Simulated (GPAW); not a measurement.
# MgAl2Si2 (P-3m1) in GPAW: further runs

The runs below take MgAl2Si2 through relaxation of cell and atoms, with PBEsol.

Program: GPAW 26.7.0. These are calculated values, not measurements. Logs are shortened: lines on timing, memory, paths and dates and some standing lists are left out, and cuts for length are marked. The log counts tension as positive stress, the text compression.

**1. Starting point**

The structure is trigonal, space group P-3m1 (No. 164). Conventional cell: a = 4.083 Å, b = 4.083 Å, c = 6.679 Å, α = 90.00°, β = 90.00°, γ = 120.00°. Si (site symmetry 3m) is surrounded by 4 Al at 2.49 to 2.61 Å and 3 Mg at 2.86 Å. Al (site symmetry 3m) has 4 Si at 2.49 to 2.61 Å as nearest neighbours. Around Mg (site symmetry -3m) lie 6 Si at 2.86 Å.

The cell comes from a database or a generator and needn't be the stable form of this composition.

**2. Relaxation of cell and atoms, PBEsol, target pressure 20 GPa, at which the enthalpy is minimised**

File run.py:

```python
from ase import Atoms
from ase.filters import FrechetCellFilter
from ase.io import write
from ase.optimize import BFGS
from ase.units import GPa
from gpaw import GPAW, PW, setup_paths

setup_paths.insert(0, '.')

atoms = Atoms(['Si', 'Si', 'Al', 'Al', 'Mg'],
              cell=[[4.0833765636, 0.0, 0.0],
                    [-2.0416882818, 3.5363078373, 0.0],
                    [0.0, 0.0, 6.679463]],
              scaled_positions=[[0.6666666667, 0.3333333333, 0.756335],
                                [0.3333333333, 0.6666666667, 0.243665],
                                [0.6666666667, 0.3333333333, 0.365298],
                                [0.3333333333, 0.6666666667, 0.634702],
                                [0.0, 0.0, 0.0]],
              pbc=True)

calc = GPAW(mode=PW(800),
            xc='PBEsol',
            kpts={'size': (5, 5, 3), 'gamma': True},
            occupations={'name': 'fermi-dirac', 'width': 0.05},
            nbands=24,
            convergence={'density': 1e-05, 'forces': 0.0001},
            maxiter=150,
            txt='gpaw.txt')
atoms.calc = calc
opt = BFGS(FrechetCellFilter(atoms, scalar_pressure=20 * GPa), trajectory='relax.traj', logfile='-')
done = opt.run(fmax=0.02, steps=60)
calc.write('gs.gpw')
write('result.traj', atoms)
print('Converged:', done)
print('Cell:', atoms.cell.cellpar().round(4))
print('Volume:', round(atoms.get_volume(), 4))
print(atoms.get_scaled_positions().round(5))
```

Potentials or basis: PAW data sets generated in the run's folder for this functional, pw.

Launch:

```bash
> gpaw-setup -f PBEsol Al Mg Si
> OMP_NUM_THREADS=1 python run.py
```

gpaw.txt:

```text
__  _  _
 | _ |_)|_||  |
 |__||  | ||/\| - 26.7.0

Input parameters:
  mode=PW(ecut=800.0),
  convergence={'density': 1e-05, 'forces': 0.0001},
  kpts=MonkhorstPack(size=(5, 5, 3), gamma=True),
  maxiter=150,
  nbands=24,
  occupations=Occupations(name='fermi-dirac', width=0.05),
  xc=XC(name='PBEsol')

Diagonalizing LCAO Hamiltonian
Converting LCAO to pw mode

             Si
         Al

         Si  Al

       Mg

Atoms  # Å, Bohr magnetons
|   | symbol |         x |        y |        z |    initial magnetic moments |
|---|--------|-----------|----------|----------|-----------------------------|
| 0 |     Si |  2.041688 | 1.178769 | 5.051912 | ( 0.0000,  0.0000,  0.0000) |
| 1 |     Si | -0.000000 | 2.357539 | 1.627551 | ( 0.0000,  0.0000,  0.0000) |
| 2 |     Al |  2.041688 | 1.178769 | 2.439994 | ( 0.0000,  0.0000,  0.0000) |
| 3 |     Al | -0.000000 | 2.357539 | 4.239469 | ( 0.0000,  0.0000,  0.0000) |
| 4 |     Mg |  0.000000 | 0.000000 | 0.000000 | ( 0.0000,  0.0000,  0.0000) |

Unit cell  # Å
| periodic |         x |        y |        z |  lengths |     angles |
|----------|-----------|----------|----------|----------|------------|
|      yes |  4.083377 | 0.000000 | 0.000000 | 4.083377 |  90.000000 |
|      yes | -2.041688 | 3.536308 | 0.000000 | 4.083377 |  90.000000 |
|      yes |  0.000000 | 0.000000 | 6.679463 | 6.679463 | 120.000000 |

Number of symmetries: 12
Symmetry operations  # r_c * U_cc + t_c -> r_c
|    | kind |            matrix            |
|----|------|------------------------------|
|  0 |  σ   |  1, 1, 0,  0,-1, 0,  0, 0, 1 |
|  1 |  S6  |  1, 1, 0, -1, 0, 0,  0, 0,-1 |
|  2 |  E   |  1, 0, 0,  0, 1, 0,  0, 0, 1 |
|  3 |  C2  |  1, 0, 0, -1,-1, 0,  0, 0,-1 |
|  4 |  C2  |  0, 1, 0,  1, 0, 0,  0, 0,-1 |
|  5 |  C3  |  0, 1, 0, -1,-1, 0,  0, 0, 1 |
|  6 |  S6  |  0,-1, 0,  1, 1, 0,  0, 0,-1 |
|  7 |  σ   |  0,-1, 0, -1, 0, 0,  0, 0, 1 |
|  8 |  σ   | -1, 0, 0,  1, 1, 0,  0, 0, 1 |
[... 219 lines left out ...]
Stress tensor  # eV/Ang^3
|        x |        y |        z |
|----------|----------|----------|
| 0.005446 | 0.000000 | 0.000000 |
| 0.000000 | 0.005446 | 0.000000 |
| 0.000000 | 0.000000 | 0.013082 |

Forces  # eV/Ang
|        x |       y |        z |
|----------|---------|----------|
| -0.00000 | 0.00000 | -0.01618 |  # Si   0
|  0.00000 | 0.00000 |  0.01618 |  # Si   1
|  0.00000 | 0.00000 |  0.01796 |  # Al   2
|  0.00000 | 0.00000 | -0.01796 |  # Al   3
|  0.00000 | 0.00000 |  0.00000 |  # Mg   4
[... 8 lines left out ...]
       Mg

Atoms  # Å, Bohr magnetons
|   | symbol |         x |        y |         z |    initial magnetic moments |
|---|--------|-----------|----------|-----------|-----------------------------|
| 0 |     Si |  2.027081 | 1.170336 |  5.013428 | ( 0.0000,  0.0000,  0.0000) |
| 1 |     Si | -0.000000 | 2.340672 |  1.615456 | ( 0.0000,  0.0000,  0.0000) |
| 2 |     Al |  2.027081 | 1.170336 |  2.421773 | ( 0.0000,  0.0000,  0.0000) |
| 3 |     Al | -0.000000 | 2.340672 |  4.207111 | ( 0.0000,  0.0000,  0.0000) |
| 4 |     Mg |  0.000000 | 0.000000 | -0.000000 | ( 0.0000,  0.0000,  0.0000) |
[... 262 lines left out ...]
       Mg

Atoms  # Å, Bohr magnetons
|   | symbol |         x |        y |         z |    initial magnetic moments |
|---|--------|-----------|----------|-----------|-----------------------------|
| 0 |     Si |  1.953833 | 1.128046 |  4.822388 | ( 0.0000,  0.0000,  0.0000) |
| 1 |     Si | -0.000000 | 2.256091 |  1.546574 | ( 0.0000,  0.0000,  0.0000) |
| 2 |     Al |  1.953833 | 1.128046 |  2.328371 | ( 0.0000,  0.0000,  0.0000) |
| 3 |     Al | -0.000000 | 2.256091 |  4.040591 | ( 0.0000,  0.0000,  0.0000) |
| 4 |     Mg |  0.000000 | 0.000000 | -0.000000 | ( 0.0000,  0.0000,  0.0000) |
[... 181 lines left out ...]
SCF iterations
|iter     | |      energy | eigst |  dens |force |
|---------|-|-------------|-------|-------|------|
|iter:   1| |  -21.287667 | -0.35 |       |      |
|iter:   2| |  -21.255578 | -2.64 | -1.33 |      |
|iter:   3| |  -21.125554 | -2.68 | -1.37 |      |
|iter:   4| |  -21.114356 | -3.42 | -1.90 |      |
|iter:   5| |  -21.108474 | -4.18 | -2.15 |      |
|iter:   6| |  -21.108250c| -4.62 | -2.65 |      |
|iter:   7| |  -21.108249c| -6.62 | -3.41 |      |
|iter:   8| |  -21.108249c| -7.57c| -3.96 |      |
|iter:   9| |  -21.108249c| -8.98c| -4.73 |      |
|iter:  10| |  -21.108249c| -9.67c| -5.63c|      |
|iter:  11| |  -21.108249c|-10.33c| -6.09c|-4.59c|

Converged in 11 steps
Energy contributions relative to reference atoms: (reference = -34361.334206)

Energy contributions:
  Kinetic:          48.054997
  Coulomb:         -35.318398
  Zero:             -0.088421
  External:          0.000000
  Xc:              -33.750178
  Entropy:          -0.012498
  Spinorbit:         0.000000
  ----------------------------
  Free energy:     -21.114499
  Extrapolated:    -21.108249
[... 54 lines left out ...]
Atoms  # Å, Bohr magnetons
|   | symbol |         x |        y |        z |    initial magnetic moments |
|---|--------|-----------|----------|----------|-----------------------------|
| 0 |     Si |  1.905919 | 1.100383 | 4.702733 | ( 0.0000,  0.0000,  0.0000) |
| 1 |     Si | -0.000000 | 2.200765 | 1.487196 | ( 0.0000,  0.0000,  0.0000) |
| 2 |     Al |  1.905919 | 1.100383 | 2.264483 | ( 0.0000,  0.0000,  0.0000) |
| 3 |     Al | -0.000000 | 2.200765 | 3.925446 | ( 0.0000,  0.0000,  0.0000) |
| 4 |     Mg | -0.000000 | 0.000000 | 0.000000 | ( 0.0000,  0.0000,  0.0000) |

Unit cell  # Å
| periodic |         x |        y |         z |  lengths |     angles |
|----------|-----------|----------|-----------|----------|------------|
|      yes |  3.811837 | 0.000000 | -0.000000 | 3.811837 |  90.000000 |
|      yes | -1.905919 | 3.301148 |  0.000000 | 3.811837 |  90.000000 |
|      yes |  0.000000 | 0.000000 |  6.189929 | 6.189929 | 120.000000 |

Number of symmetries: 12
Symmetry operations  # r_c * U_cc + t_c -> r_c
|    | kind |            matrix            |
|----|------|------------------------------|
|  0 |  σ   |  1, 1, 0,  0,-1, 0,  0, 0, 1 |
|  1 |  S6  |  1, 1, 0, -1, 0, 0,  0, 0,-1 |
|  2 |  E   |  1, 0, 0,  0, 1, 0,  0, 0, 1 |
|  3 |  C2  |  1, 0, 0, -1,-1, 0,  0, 0,-1 |
|  4 |  C2  |  0, 1, 0,  1, 0, 0,  0, 0,-1 |
|  5 |  C3  |  0, 1, 0, -1,-1, 0,  0, 0, 1 |
|  6 |  S6  |  0,-1, 0,  1, 1, 0,  0, 0,-1 |
|  7 |  σ   |  0,-1, 0, -1, 0, 0,  0, 0, 1 |
|  8 |  σ   | -1, 0, 0,  1, 1, 0,  0, 0, 1 |
[... 513 lines left out ...]
Atoms  # Å, Bohr magnetons
|   | symbol |         x |         y |         z |    initial magnetic moments |
|---|--------|-----------|-----------|-----------|-----------------------------|
| 0 |     Si |  1.913822 |  1.104946 |  4.748536 | ( 0.0000,  0.0000,  0.0000) |
| 1 |     Si | -0.000000 |  2.209891 |  1.390794 | ( 0.0000,  0.0000,  0.0000) |
| 2 |     Al |  1.913822 |  1.104946 |  2.253748 | ( 0.0000,  0.0000,  0.0000) |
| 3 |     Al | -0.000000 |  2.209891 |  3.885583 | ( 0.0000,  0.0000,  0.0000) |
| 4 |     Mg | -0.000000 | -0.000000 | -0.000000 | ( 0.0000,  0.0000,  0.0000) |

Unit cell  # Å
| periodic |         x |        y |        z |  lengths |     angles |
|----------|-----------|----------|----------|----------|------------|
|      yes |  3.827644 | 0.000000 | 0.000000 | 3.827644 |  90.000000 |
|      yes | -1.913822 | 3.314837 | 0.000000 | 3.827644 |  90.000000 |
|      yes |  0.000000 | 0.000000 | 6.139331 | 6.139331 | 120.000000 |

Number of symmetries: 12
Symmetry operations  # r_c * U_cc + t_c -> r_c
|    | kind |            matrix            |
|----|------|------------------------------|
|  0 |  σ   |  1, 1, 0,  0,-1, 0,  0, 0, 1 |
|  1 |  S6  |  1, 1, 0, -1, 0, 0,  0, 0,-1 |
|  2 |  E   |  1, 0, 0,  0, 1, 0,  0, 0, 1 |
|  3 |  C2  |  1, 0, 0, -1,-1, 0,  0, 0,-1 |
|  4 |  C2  |  0, 1, 0,  1, 0, 0,  0, 0,-1 |
|  5 |  C3  |  0, 1, 0, -1,-1, 0,  0, 0, 1 |
|  6 |  S6  |  0,-1, 0,  1, 1, 0,  0, 0,-1 |
|  7 |  σ   |  0,-1, 0, -1, 0, 0,  0, 0, 1 |
|  8 |  σ   | -1, 0, 0,  1, 1, 0,  0, 0, 1 |
[... 489 lines left out ...]
Stress tensor  # eV/Ang^3
|         x |         y |         z |
|-----------|-----------|-----------|
| -0.133316 | -0.000000 |  0.000000 |
| -0.000000 | -0.133316 |  0.000000 |
|  0.000000 |  0.000000 | -0.103732 |

Forces  # eV/Ang
|       x |        y |        z |
|---------|----------|----------|
| 0.00000 |  0.00000 | -0.11614 |  # Si   0
| 0.00000 |  0.00000 |  0.11614 |  # Si   1
| 0.00000 | -0.00000 |  0.13041 |  # Al   2
| 0.00000 |  0.00000 | -0.13041 |  # Al   3
| 0.00000 |  0.00000 |  0.00000 |  # Mg   4
[... 1359 lines left out ...]
Atoms  # Å, Bohr magnetons
|   | symbol |         x |         y |        z |    initial magnetic moments |
|---|--------|-----------|-----------|----------|-----------------------------|
| 0 |     Si |  1.928921 |  1.113663 | 4.659839 | ( 0.0000,  0.0000,  0.0000) |
| 1 |     Si | -0.000000 |  2.227327 | 1.349730 | ( 0.0000,  0.0000,  0.0000) |
| 2 |     Al |  1.928921 |  1.113663 | 2.209946 | ( 0.0000,  0.0000,  0.0000) |
| 3 |     Al | -0.000000 |  2.227327 | 3.799623 | ( 0.0000,  0.0000,  0.0000) |
| 4 |     Mg | -0.000000 | -0.000000 | 0.000000 | ( 0.0000,  0.0000,  0.0000) |

Unit cell  # Å
| periodic |         x |        y |         z |  lengths |     angles |
|----------|-----------|----------|-----------|----------|------------|
|      yes |  3.857843 | 0.000000 |  0.000000 | 3.857843 |  90.000000 |
|      yes | -1.928921 | 3.340990 | -0.000000 | 3.857843 |  90.000000 |
|      yes | -0.000000 | 0.000000 |  6.009569 | 6.009569 | 120.000000 |

Number of symmetries: 12
Symmetry operations  # r_c * U_cc + t_c -> r_c
|    | kind |            matrix            |
|----|------|------------------------------|
|  0 |  σ   |  1, 1, 0,  0,-1, 0,  0, 0, 1 |
|  1 |  S6  |  1, 1, 0, -1, 0, 0,  0, 0,-1 |
|  2 |  E   |  1, 0, 0,  0, 1, 0,  0, 0, 1 |
|  3 |  C2  |  1, 0, 0, -1,-1, 0,  0, 0,-1 |
|  4 |  C2  |  0, 1, 0,  1, 0, 0,  0, 0,-1 |
|  5 |  C3  |  0, 1, 0, -1,-1, 0,  0, 0, 1 |
|  6 |  S6  |  0,-1, 0,  1, 1, 0,  0, 0,-1 |
|  7 |  σ   |  0,-1, 0, -1, 0, 0,  0, 0, 1 |
|  8 |  σ   | -1, 0, 0,  1, 1, 0,  0, 0, 1 |
[... 781 lines left out ...]
Atoms  # Å, Bohr magnetons
|   | symbol |         x |         y |        z |    initial magnetic moments |
|---|--------|-----------|-----------|----------|-----------------------------|
| 0 |     Si |  1.935381 |  1.117392 | 4.614554 | ( 0.0000,  0.0000,  0.0000) |
| 1 |     Si | -0.000000 |  2.234785 | 1.331549 | ( 0.0000,  0.0000,  0.0000) |
| 2 |     Al |  1.935381 |  1.117392 | 2.153873 | ( 0.0000,  0.0000,  0.0000) |
| 3 |     Al | -0.000000 |  2.234785 | 3.792230 | ( 0.0000,  0.0000,  0.0000) |
| 4 |     Mg | -0.000000 | -0.000000 | 0.000000 | ( 0.0000,  0.0000,  0.0000) |

Unit cell  # Å
| periodic |         x |         y |        z |  lengths |     angles |
|----------|-----------|-----------|----------|----------|------------|
|      yes |  3.870761 | -0.000000 | 0.000000 | 3.870761 |  90.000000 |
|      yes | -1.935381 |  3.352177 | 0.000000 | 3.870761 |  90.000000 |
|      yes | -0.000000 |  0.000000 | 5.946103 | 5.946103 | 120.000000 |

Number of symmetries: 12
Symmetry operations  # r_c * U_cc + t_c -> r_c
|    | kind |            matrix            |
|----|------|------------------------------|
|  0 |  σ   |  1, 1, 0,  0,-1, 0,  0, 0, 1 |
|  1 |  S6  |  1, 1, 0, -1, 0, 0,  0, 0,-1 |
|  2 |  E   |  1, 0, 0,  0, 1, 0,  0, 0, 1 |
|  3 |  C2  |  1, 0, 0, -1,-1, 0,  0, 0,-1 |
|  4 |  C2  |  0, 1, 0,  1, 0, 0,  0, 0,-1 |
|  5 |  C3  |  0, 1, 0, -1,-1, 0,  0, 0, 1 |
|  6 |  S6  |  0,-1, 0,  1, 1, 0,  0, 0,-1 |
|  7 |  σ   |  0,-1, 0, -1, 0, 0,  0, 0, 1 |
|  8 |  σ   | -1, 0, 0,  1, 1, 0,  0, 0, 1 |
[... 224 lines left out ...]
Forces  # eV/Ang
|        x |        y |        z |
|----------|----------|----------|
| -0.00000 |  0.00000 |  0.01313 |  # Si   0
|  0.00000 |  0.00000 | -0.01313 |  # Si   1
|  0.00000 |  0.00000 |  0.00357 |  # Al   2
|  0.00000 | -0.00000 | -0.00357 |  # Al   3
|  0.00000 | -0.00000 |  0.00000 |  # Mg   4

# Writing to gs.gpw (mode='')
```

Run time: 5.5 min. Hardware: 1 thread of Arm Neoverse V1, shared host; peak memory 0.28 GiB.

Results:

- Free energy: -20.5504 eV
- Relaxed volume: 15.43 Å³/atom
- Relaxed cell: a = 3.871 Å, b = 3.871 Å, c = 5.946 Å, α = 90.00°, β = 90.00°, γ = 120.00°
- Space group after relaxing (to 0.05 Å): P-3m1 (No. 164)
- Energy change on relaxing (the enthalpy is what falls): +177.5 meV/atom
- Ionic steps: 16
- Pressure after relaxing: 19.9 GPa
- Largest force after relaxing: 0.013 eV/Å
- Band gap on the k mesh: none (metal or under the smearing width)

Forces in eV/Å, atoms in the order of the input:
```
Si   0.000  0.000  0.013
Si   0.000  0.000 -0.013
Al   0.000  0.000  0.004
Al   0.000  0.000 -0.004
Mg   0.000  0.000  0.000
```

The path:
```
step  energy change (eV)  largest force (eV/Å)  pressure (GPa)  volume (Å³)
   1              0.0000                0.0180           -1.28        96.45
   2             -0.0078                0.0726            0.31        94.36
   3              0.3199                0.6144           11.32        84.22
   4              0.9312                0.9526           21.65        77.89
   5              0.8748                0.8002           20.81        78.16
   6              0.8300                0.1439           19.33        77.90
   7              0.8826                0.1304           19.78        77.42
   8              0.9188                0.1606           20.15        77.09
   9              0.9439                0.1478           20.45        76.84
  10              0.9352                0.1382           20.38        76.88
  11              0.9100                0.1852           20.12        77.07
  12              0.8859                0.1933           19.86        77.25
  13              0.8575                0.1733           19.56        77.46
  14              0.8429                0.1106           19.40        77.54
  15              0.8603                0.0647           19.60        77.38
  16              0.8873                0.0131           19.91        77.15
```

Final structure:
```
CELL_PARAMETERS angstrom
3.87076 0.00000 0.00000
-1.93538 3.35218 0.00000
0.00000 0.00000 5.94610
ATOMIC_POSITIONS crystal
Si 0.66667 0.33333 0.77606
Si 0.33333 0.66667 0.22394
Al 0.66667 0.33333 0.36223
Al 0.33333 0.66667 0.63777
Mg 0.00000 0.00000 0.00000
```

Caveat: the real-space grid changes only in steps as the cell moves; the volume moved by over 15 % at a fixed basis, so the end points are rough.

(Continued in part 2 of 2.)
